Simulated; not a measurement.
# BeHBr (singlet): trial inputs and their diagnosis at distance Br1–Be2 = 1.957 Å

2 inputs are run for BeHBr (singlet) as typed; the log has to tell whether the result can be used and what must change.

Method: the settings change from run to run; program: unnamed code, Gaussian basis.

18 further runs of the same task are left out: 6 for a known fault of the program, 11 that didn't finish, 1 set aside as unsound or not needed.

**1. The geometry**

The geometry derives from a PBE0/def2-TZVP stationary point (not a proven minimum). One bond is set to the value named and the two fragments are kept rigid. No spin-orbit coupling is included. The filled d shell of Br may be among the frozen orbitals whatever the setting's name suggests; the logs give the count.

3 atoms, charge 0, spin multiplicity 1.

Atoms are counted from 1 here; the program's logs count them from 0.

Bond lengths: Br1–Be2 1.957 Å, Be2–H3 1.331 Å. Angles: Br1–Be2–H3 180.0°.

Coordinates:

```
Br    0.00000    0.00000    1.74840
Be    0.00000    0.00000   -0.20880
H     0.00000    0.00000   -1.53960
```

**2. Input 1**

in.yaml reads:

```yaml
crystal:
  periodic: [false, false, false]
  atoms:
    - {symbol: Br, position_ang: [0.000000, 0.000000, 1.748400]}
    - {symbol: Be, position_ang: [0.000000, 0.000000, -0.208800]}
    - {symbol: H, position_ang: [0.000000, 0.000000, -1.539600]}
basis:
  gaussian: {orbitals: cc-pVDZ}
correlation: {active_space: {ras: {orbitals: [5, 0, 26], electrons: 11, max_holes: 2, max_particles: 2}, fixed_orbitals: true}}
output: {forces: true}
```

Run with:

```sh
dft run in.yaml --threads 1 --pin off --events-out ev --progress --plain --max-ram 2393MiB
```

Output:

```text
Functional definition: HF
  name "HF"
  cite "Fock, Z. Phys. 61, 126 (1930) doi:10.1007/BF01340294"
  parent pbe
  exchange = exact_x
  correlation = 0
489 factors; integrals over basis functions are off by at most 7.8e-4 eV
mean field evaluation 1: about -70413.2568 eV, gradient 1.2e1 eV
mean field evaluation 2: about -70413.3053 eV, gradient 1.2e1 eV
mean field evaluation 4: about -70414.0483 eV, gradient 1.2e0 eV
mean field evaluation 8: about -70414.0562 eV, gradient 4.5e-4 eV
mean field -70414.05622735 eV, -2587.6688379935 hartree, gradient 4.2e-6 eV, S^2 0.000000; 0 other end points of the search recorded, 0 dependent functions left out
reference -70414.05622735 eV, -2587.6688379935 hartree; 20, 20 occupied and 26, 26 virtual orbitals, 489 factors
Error: 11 electrons in 31 orbitals form no window around the highest filled level of the reference
```

It took 0.3 s on 1 thread of Intel Xeon 6975P-C, shared host.

**Diagnosis.** The run stopped with an error. The electron count of the restricted space is wrong. To mend it, count the correlated electrons again.

**3. Input 2**

in.yaml reads:

```yaml
crystal:
  periodic: [false, false, false]
  atoms:
    - {symbol: Br, position_ang: [0.000000, 0.000000, 3.303951]}
    - {symbol: Be, position_ang: [0.000000, 0.000000, -0.394569]}
    - {symbol: H, position_ang: [0.000000, 0.000000, -2.909382]}
basis:
  gaussian: {orbitals: STO-3G}
magnetization: {spin_polarized: true, initial_magnetization: 0}
correlation: {method: bccd_t, electrons: outside_noble_gas}
accuracy: high
output: {forces: true}
```

Launched as before.

Output:

```text
Functional definition: HF
  name "HF"
  cite "Fock, Z. Phys. 61, 126 (1930) doi:10.1007/BF01340294"
  parent pbe
  exchange = exact_x
  correlation = 0
283 factors; integrals over basis functions are off by at most 2.3e-8 eV
mean field evaluation 1: about -69636.4566 eV, gradient 9.6e0 eV
mean field evaluation 2: about -69636.4694 eV, gradient 9.5e0 eV
mean field evaluation 4: about -69629.8638 eV, gradient 1.2e1 eV
mean field evaluation 8: about -69641.4227 eV, gradient 4.3e0 eV
mean field evaluation 16: about -69642.1240 eV, gradient 1.5e-2 eV
mean field evaluation 32: about -69646.6203 eV, gradient 3.8e-8 eV
mean field evaluation 64: about -69642.1240 eV, gradient 3.5e-6 eV
mean field evaluation 96: about -69645.3509 eV, gradient 5.3e0 eV
mean field evaluation 128: about -69646.6203 eV, gradient 1.0e-7 eV
mean field evaluation 160: about -69646.5722 eV, gradient 7.5e-3 eV
mean field evaluation 192: about -69642.5751 eV, gradient 9.0e0 eV
mean field evaluation 224: about -69646.5411 eV, gradient 4.4e-2 eV
mean field evaluation 256: about -69646.0751 eV, gradient 7.3e-1 eV
mean field evaluation 288: about -69645.8482 eV, gradient 1.5e0 eV
mean field evaluation 320: about -69645.5509 eV, gradient 2.5e0 eV
mean field evaluation 352: about -69645.1543 eV, gradient 6.0e-2 eV
mean field evaluation 384: about -69644.7844 eV, gradient 4.0e-2 eV
mean field evaluation 416: about -69644.7628 eV, gradient 7.7e-4 eV
mean field evaluation 448: about -69646.5326 eV, gradient 2.1e-4 eV
mean field evaluation 480: about -69634.6761 eV, gradient 4.2e0 eV
mean field evaluation 512: about -69634.8674 eV, gradient 2.5e0 eV
mean field evaluation 544: about -69642.4046 eV, gradient 3.3e-4 eV
mean field evaluation 576: about -69642.1266 eV, gradient 4.6e-4 eV
mean field evaluation 608: about -69634.5566 eV, gradient 5.9e0 eV
mean field evaluation 640: about -69646.5326 eV, gradient 4.6e-8 eV
mean field evaluation 672: about -69646.0264 eV, gradient 9.3e-1 eV
mean field evaluation 704: about -69646.2592 eV, gradient 2.2e0 eV
mean field evaluation 736: about -69644.9226 eV, gradient 1.5e-3 eV
mean field evaluation 768: about -69644.7784 eV, gradient 4.8e-2 eV
mean field evaluation 800: about -69644.3244 eV, gradient 3.2e0 eV
mean field -69646.62030646 eV, -2559.4660880877 hartree, gradient 3.8e-8 eV, S^2 1.292989; 22 other end points of the search recorded, 0 dependent functions left out
determinant -69646.62030646 eV, -2559.4660880877 hartree, with singles and doubles -69647.79004583 eV, -2559.5090752164 hartree
determinant -69646.53258488 eV, -2559.4628643789 hartree, with singles and doubles -69647.76605557 eV, -2559.5081935906 hartree
determinant -69645.15443071 eV, -2559.4122181474 hartree, with singles and doubles -69644.93703036 eV, -2559.4042288320 hartree
determinant -69644.92257407 eV, -2559.4036975730 hartree, with singles and doubles -69644.70479336 eV, -2559.3956942794 hartree
determinant -69644.77845357 eV, -2559.3984012424 hartree, with singles and doubles -69644.81101270 eV, -2559.3995977683 hartree
determinant -69644.76280929 eV, -2559.3978263257 hartree, with singles and doubles -69644.80185589 eV, -2559.3992612617 hartree
determinant -69644.72450098 eV, -2559.3964185212 hartree, with singles and doubles -69644.76245926 eV, -2559.3978134625 hartree
determinant -69644.16098742 eV, -2559.3757097797 hartree, with singles and doubles -69646.74070826 eV, -2559.4705127722 hartree
determinant -69646.62030646 eV, -2559.4660880877 hartree, with singles and doubles -69647.79374838 eV, -2559.5092112827 hartree
determinant -69646.53258488 eV, -2559.4628643789 hartree, with singles and doubles -69647.75703585 eV, -2559.5078621221 hartree
15 core orbitals not correlated: weight in the atoms' cores, before any rotation towards them, 1.000 or more for the frozen orbitals, at most 0.000 for the correlated occupied ones
reference -69646.62030646 eV, -2559.4660880877 hartree; 5, 5 occupied and 4, 4 virtual orbitals, 283 factors
second order -0.36944284 eV of doubles, -0.00000000 eV of singles
cycle   1  -1.23445464 eV  change   -6.1e-2 eV  update   2.2e-2
cycle   2  -1.16775838 eV  change    6.7e-2 eV  update   1.2e-2
cycle   3  -1.16630904 eV  change    1.4e-3 eV  update   2.9e-3
cycle   4  -1.17226536 eV  change   -6.0e-3 eV  update   1.8e-3
cycle   5  -1.17287576 eV  change   -6.1e-4 eV  update   1.1e-3
cycle   6  -1.17264932 eV  change    2.3e-4 eV  update   9.2e-4
cycle   7  -1.17247495 eV  change    1.7e-4 eV  update   8.2e-4
cycle   8  -1.17211950 eV  change    3.6e-4 eV  update   7.5e-4
cycle   9  -1.17159276 eV  change    5.3e-4 eV  update   7.0e-4
cycle  10  -1.17153890 eV  change    5.4e-5 eV  update   6.5e-4
cycle  11  -1.17162218 eV  change   -8.3e-5 eV  update   6.2e-4
cycle  12  -1.17227692 eV  change   -6.5e-4 eV  update   6.1e-4
cycle  13  -1.17412240 eV  change   -1.8e-3 eV  update   4.9e-4
cycle  14  -1.17420960 eV  change   -8.7e-5 eV  update   3.0e-4
cycle  15  -1.17466548 eV  change   -4.6e-4 eV  update   2.6e-4
cycle  16  -1.17443427 eV  change    2.3e-4 eV  update   6.5e-5
cycle  17  -1.17436161 eV  change    7.3e-5 eV  update   3.2e-5
cycle  18  -1.17433306 eV  change    2.9e-5 eV  update   2.2e-5
cycle  19  -1.17435079 eV  change   -1.8e-5 eV  update   1.5e-5
cycle  20  -1.17436281 eV  change   -1.2e-5 eV  update   1.1e-5
cycle  21  -1.17436450 eV  change   -1.7e-6 eV  update   6.8e-6
cycle  22  -1.17436287 eV  change    1.6e-6 eV  update   3.3e-6
cycle  23  -1.17435864 eV  change    4.2e-6 eV  update   2.0e-6
cycle  24  -1.17435668 eV  change    2.0e-6 eV  update   1.2e-6
cycle  25  -1.17435594 eV  change    7.4e-7 eV  update   9.3e-7
cycle  26  -1.17435611 eV  change   -1.6e-7 eV  update   6.6e-7
cycle  27  -1.17435642 eV  change   -3.1e-7 eV  update   3.2e-7
cycle  28  -1.17435665 eV  change   -2.3e-7 eV  update   2.0e-7
cycle  29  -1.17435688 eV  change   -2.3e-7 eV  update   1.2e-7
cycle  30  -1.17435697 eV  change   -8.9e-8 eV  update   5.0e-8
cycle  31  -1.17435701 eV  change   -4.3e-8 eV  update   2.7e-8
cycle  32  -1.17435702 eV  change   -1.4e-8 eV  update   1.8e-8
cycle  33  -1.17435701 eV  change    8.3e-9 eV  update   1.3e-8
cycle  34  -1.17435701 eV  change    6.1e-9 eV  update   8.9e-9
cycle  35  -1.17435701 eV  change   3.1e-11 eV  update   6.3e-9
cycle  36  -1.17435701 eV  change   -4.5e-9 eV  update   4.0e-9
cycle  37  -1.17435702 eV  change   -3.3e-9 eV  update   3.1e-9
cycle  38  -1.17435702 eV  change   -2.5e-9 eV  update   2.6e-9
cycle  39  -1.17435702 eV  change   -1.2e-9 eV  update   1.9e-9
cycle  40  -1.17435702 eV  change   5.1e-11 eV  update   1.2e-9
cycle  41  -1.17435702 eV  change  -8.7e-11 eV  update  7.7e-10
cycle  42  -1.17435702 eV  change   1.0e-10 eV  update  5.0e-10
cycle  43  -1.17435702 eV  change   2.9e-10 eV  update  3.7e-10
perturbative correction -0.00232708 eV, -0.0000855187 hartree
the calculation of the forces begins
mean field evaluation 832: about -69646.6203 eV, gradient 3.8e-8 eV
Total energy: -69647.79699056 eV, -2559.5093304308 hartree
Atom 0 at     0.000000     0.000000     3.303951 Å, force     0.000000     0.000000    -0.154384 eV/Å
Atom 1 at     0.000000     0.000000    -0.394569 Å, force    -0.000000    -0.000000    -0.228985 eV/Å
Atom 2 at     0.000000     0.000000    -2.909382 Å, force     0.000000     0.000000     0.383369 eV/Å
Dipole moment:     0.000000     0.000000    -0.033080 e Å
```

Run time: 2.5 s. Hardware: 1 thread of Intel Xeon 6975P-C, shared host.

Diagnosis: The run converged, which proves nothing about the input. The coordinates are scaled by the bohr-ångström factor. The shortest distance is 2.51 Å, against 1.33 Å in the geometry of step 1. Its energy belongs to another geometry. Cure: restore the coordinates in ångström.

**4. How the runs ended**

```csv
input,level,ended,cause,time
1,CISD/cc-pVDZ,stopped by an error,the electron count of the restricted space is wrong,0.3 s
2,BCCD(T) on UHF/STO-3G,converged,the coordinates are scaled by the bohr-ångström factor,2.5 s
```

1 stopped by an error, 1 converged. The input that converges on a wrong geometry or spin is the dangerous one: no error points at it, so geometry and ⟨S²⟩ have to be checked.
